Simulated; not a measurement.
# C3H9NSi: single points with varied inputs, part 2 of 2

Gaussian basis; the settings change from run to run. Earlier steps stand in the parts before.

## Step 8: BLYP/6-31++G**

Set apart from the defaults: multiplicity 3.

in.yaml reads:

```yaml
crystal:
  periodic: [false, false, false]
  atoms:
    - {symbol: C, position_ang: [-1.718614, 1.232351, 0.963030]}
    - {symbol: C, position_ang: [-0.940066, 1.370736, -0.306777]}
    - {symbol: N, position_ang: [-0.181347, 0.532055, -0.857053]}
    - {symbol: Si, position_ang: [0.306418, -1.075340, -0.430509]}
    - {symbol: C, position_ang: [2.168330, -1.131441, -0.450715]}
    - {symbol: H, position_ang: [-1.448141, 2.038336, 1.652505]}
    - {symbol: H, position_ang: [-1.554209, 0.270358, 1.447351]}
    - {symbol: H, position_ang: [-2.786161, 1.351867, 0.751387]}
    - {symbol: H, position_ang: [-1.072552, 2.345247, -0.803723]}
    - {symbol: H, position_ang: [-0.264753, -1.969190, -1.473143]}
    - {symbol: H, position_ang: [-0.180071, -1.567070, 0.897943]}
    - {symbol: H, position_ang: [2.524911, -2.146359, -0.258215]}
    - {symbol: H, position_ang: [2.583071, -0.474239, 0.317302]}
    - {symbol: H, position_ang: [2.550186, -0.806509, -1.420585]}
basis:
  gaussian: {orbitals: "6-31++G**"}
magnetization: {spin_polarized: true, initial_magnetization: 2}
hamiltonian: {xc: {name: BLYP}}
output: {forces: true}
```

On the command line:

```
$ dft run in.yaml --threads 4 --pin off --events-out ev --progress --plain --max-ram 10444MiB
```

The program printed, shortened:

```text
Functional definition: BLYP
  name "BLYP"
  cite "Becke, Phys. Rev. A 38, 3098 (1988) doi:10.1103/PhysRevA.38.3098"
  cite "Lee, Yang & Parr, Phys. Rev. B 37, 785 (1988) doi:10.1103/PhysRevB.37.785"
[...]
1573 factors; their error is unknown
[...]
mean field -12619.25115414 eV, -463.7489262789 hartree, gradient 5.3e-5 eV, S^2 2.003836; 4 other end points of the search recorded, 0 dependent functions left out
[...]
reference -12619.25167521 eV, -463.7489454278 hartree; 25, 23 occupied and 128, 130 virtual orbitals, 1573 factors
Total energy: -12619.25167521 eV, -463.7489454278 hartree
Atom 0 at    -1.718614     1.232351     0.963030 Å, force    -0.306597     0.106123     0.328534 eV/Å
Atom 1 at    -0.940066     1.370736    -0.306777 Å, force    -2.765671     4.875460     0.707951 eV/Å
Atom 2 at    -0.181347     0.532055    -0.857053 Å, force     2.455832    -4.063141    -0.512363 eV/Å
[...]
Atom 4 at     2.168330    -1.131441    -0.450715 Å, force     0.157586    -0.197719     0.070669 eV/Å
Atom 5 at    -1.448141     2.038336     1.652505 Å, force     0.105368     0.180680     0.447471 eV/Å
Atom 6 at    -1.554209     0.270358     1.447351 Å, force     0.029253    -0.251285     0.165549 eV/Å
Atom 7 at    -2.786161     1.351867     0.751387 Å, force    -0.503712    -0.107533     0.078067 eV/Å
Atom 8 at    -1.072552     2.345247    -0.803723 Å, force    -0.040622     0.136429    -0.094117 eV/Å
Atom 9 at    -0.264753    -1.969190    -1.473143 Å, force     0.014365    -0.405218    -0.058354 eV/Å
Atom 10 at    -0.180071    -1.567070     0.897943 Å, force    -0.254711     0.396304     0.099865 eV/Å
Atom 11 at     2.524911    -2.146359    -0.258215 Å, force     0.217772    -0.361738     0.026948 eV/Å
Atom 12 at     2.583071    -0.474239     0.317302 Å, force     0.126105     0.193137     0.209590 eV/Å
Atom 13 at     2.550186    -0.806509    -1.420585 Å, force     0.141427     0.076888    -0.284403 eV/Å
Dipole moment:     0.008813     0.020863     0.206010 e Å
```

It took 6 s on 4 threads of Arm Neoverse V1, shared host; peak memory 0.31 GiB.

Largest force 5.650 eV/Å, dipole 1.00 D, ⟨S²⟩ 2.004.

## Step 9: PBE-QIDH/x2c-TZVPPall

in.yaml, as its differences from that of step 8:

```diff
@@ -18,5 +18,4 @@
 basis:
-  gaussian: {orbitals: "6-31++G**"}
-magnetization: {spin_polarized: true, initial_magnetization: 2}
-hamiltonian: {xc: {name: BLYP}}
+  gaussian: {orbitals: x2c-TZVPPall}
+hamiltonian: {xc: {name: PBE-QIDH}}
 output: {forces: true}
```

The command is unchanged.

The program printed:

```text
Functional definition: PBE-QIDH
  name "PBE-QIDH"
  cite "Brémond, Sancho-García, Pérez-Jiménez & Adamo, J. Chem. Phys. 141, 031101 (2014) doi:10.1063/1.4890314"
  cite "Perdew, Burke & Ernzerhof, Phys. Rev. Lett. 77, 3865 (1996) doi:10.1103/PhysRevLett.77.3865"
  parameter a = 3^(-1/3)
  parameter c = 1/3
  exchange = (1 - a)*pbe_x + a*exact_x
  correlation = (1 - c)*pbe_c + c*(mp2_os + mp2_ss)
1682 factors; integrals over basis functions are off by at most 1.1e-3 eV
mean field evaluation 1: about -12619.6781 eV, gradient 5.0e1 eV
mean field evaluation 2: about -12619.8709 eV, gradient 5.0e1 eV
mean field evaluation 4: about -12625.4000 eV, gradient 6.9e0 eV
mean field evaluation 8: about -12625.5135 eV, gradient 2.8e-1 eV
mean field evaluation 16: about -12625.5139 eV, gradient 2.9e-4 eV
mean field -12625.51393800 eV, -463.9790793407 hartree, gradient 4.5e-6 eV, S^2 0.000000; 0 other end points of the search recorded, 0 dependent functions left out
9 core orbitals not correlated: weight in the atoms' cores, before any rotation towards them, 1.000 or more for the frozen orbitals, at most 0.000 for the correlated occupied ones
reference -12625.51395275 eV, -463.9790798829 hartree; 15, 15 occupied and 268, 268 virtual orbitals, 1682 factors
second order -25.78254603 eV of doubles, -0.00000000 eV of singles
the calculation of the forces begins
Total energy: -12634.10813476 eV, -464.2949102464 hartree
Relativity: scalar
Atom 0 at    -1.718614     1.232351     0.963030 Å, force    -0.086660     0.004705     0.119663 eV/Å
Atom 1 at    -0.940066     1.370736    -0.306777 Å, force    -0.031876     0.131512    -0.043267 eV/Å
Atom 2 at    -0.181347     0.532055    -0.857053 Å, force    -0.004106    -0.037233     0.050291 eV/Å
Atom 3 at     0.306418    -1.075340    -0.430509 Å, force    -0.033142    -0.076492     0.004054 eV/Å
Atom 4 at     2.168330    -1.131441    -0.450715 Å, force     0.072251     0.004933    -0.001492 eV/Å
Atom 5 at    -1.448141     2.038336     1.652505 Å, force    -0.032958    -0.147731    -0.131397 eV/Å
Atom 6 at    -1.554209     0.270358     1.447351 Å, force    -0.021725     0.168875    -0.094005 eV/Å
Atom 7 at    -2.786161     1.351867     0.751387 Å, force     0.197096    -0.028244     0.023655 eV/Å
Atom 8 at    -1.072552     2.345247    -0.803723 Å, force     0.027220    -0.203936     0.100138 eV/Å
Atom 9 at    -0.264753    -1.969190    -1.473143 Å, force     0.068056     0.106051     0.126425 eV/Å
Atom 10 at    -0.180071    -1.567070     0.897943 Å, force     0.051490     0.074683    -0.158339 eV/Å
Atom 11 at     2.524911    -2.146359    -0.258215 Å, force    -0.062600     0.170188    -0.032094 eV/Å
Atom 12 at     2.583071    -0.474239     0.317302 Å, force    -0.073519    -0.111151    -0.130526 eV/Å
Atom 13 at     2.550186    -0.806509    -1.420585 Å, force    -0.069526    -0.056159     0.166894 eV/Å
Dipole moment:    -0.131380     0.168875     0.287100 e Å
```

It took 22 s on 4 threads of Arm Neoverse V1, shared host; peak memory 1 GiB.

Largest force 0.229 eV/Å, dipole 1.72 D.

## Step 10: BHLYP/aug-pcseg-2

This run has D4 dispersion, the search for lower states set to light.

in.yaml, as its differences from that of step 9:

```diff
@@ -18,4 +18,4 @@
 basis:
-  gaussian: {orbitals: x2c-TZVPPall}
-hamiltonian: {xc: {name: PBE-QIDH}}
-output: {forces: true}
+  gaussian: {orbitals: aug-pcseg-2}
+hamiltonian: {xc: {name: BHLYP}, dispersion: d4}
+scf: {lower_state_search: light}
```

The command is unchanged.

The program printed:

```text
Functional definition: BHLYP
  name "BHLYP"
  cite "Becke, J. Chem. Phys. 98, 1372 (1993) doi:10.1063/1.464304"
  cite "Becke, Phys. Rev. A 38, 3098 (1988) doi:10.1103/PhysRevA.38.3098"
  cite "Lee, Yang & Parr, Phys. Rev. B 37, 785 (1988) doi:10.1103/PhysRevB.37.785"
  parameter a = 0.5
  exchange = (1 - a)*b88_x + a*exact_x
  correlation = lyp_c
1841 factors; their error is unknown
mean field evaluation 1: about -12615.1356 eV, gradient 6.7e1 eV
mean field evaluation 2: about -12615.5725 eV, gradient 6.3e1 eV
mean field evaluation 4: about -12624.8364 eV, gradient 3.7e0 eV
mean field evaluation 8: about -12624.8666 eV, gradient 4.9e-2 eV
mean field evaluation 16: about -12624.9719 eV, gradient 7.8e-5 eV
mean field -12624.97191647 eV, -463.9591604171 hartree, gradient 7.8e-5 eV, S^2 0.000000; 0 other end points of the search recorded, 0 dependent functions left out
reference -12624.97216790 eV, -463.9591696567 hartree; 24, 24 occupied and 417, 417 virtual orbitals, 1841 factors
Total energy: -12625.29767819 eV, -463.9711319395 hartree
```

It took 9 s on 4 threads of Arm Neoverse V1, shared host; peak memory 1.3 GiB.

## Step 11: The runs in one table

```csv
level,charge,multiplicity,geometry,functions,energy (eV),time
wB97X-V/aug-cc-pVDZ,0,1,relaxed,200,-12623.327,9.5 s
B2PLYP/aug-cc-pVDZ,0,1,shaken,200,-12616.722,10 s
wB97X-V/aug-cc-pVDZ,0,1,relaxed,200,-12623.324,14 s
revPBE/def2-TZVPP,0,1,relaxed,292,-12624.678,2.5 s
RPBE/def2-SVPD,0,1,relaxed,176,-12619.474,1.9 s
BLYP/cc-pVTZ-DK,0,1,shaken,280,-12642.282,3 s
BLYP/6-31++G**,0,3,relaxed,153,-12619.252,6 s
PBE-QIDH/x2c-TZVPPall,0,1,relaxed,292,-12634.108,22 s
BHLYP/aug-pcseg-2,0,1,relaxed,441,-12625.298,9 s
```

## Step 12: Summary of results

The summary covers parts 1 to 2.

| quantity | value |
| --- | --- |
| runs | 9 |
| quickest | RPBE/def2-SVPD, 1.9 s |
| slowest | PBE-QIDH/x2c-TZVPPall, 22 s |
| spread of total energies, same state and geometry | 14.6 eV |
| dipole, same state and geometry | 1.60 to 1.76 D |

In words: PBE-QIDH/x2c-TZVPPall took 11 times as long as RPBE/def2-SVPD. The jobs differ in tasks and options as well as level. The totals spread over 15 eV; they can't be compared across methods or bases. Some of these runs are scalar-relativistic and others not, which shifts the totals of all-electron atoms past neon by several eV an atom and more; core potentials, where a basis has them, take the core out of the total altogether. At the PBE0-D4/def2-TZVP geometry and in the same state, the sound runs without point charges leave forces up to 1.14 eV/Å (RPBE/def2-SVPD), against 11.6 eV/Å where the atoms were moved. At that geometry and state the dipole changes by 10 % between the lowest and highest value.
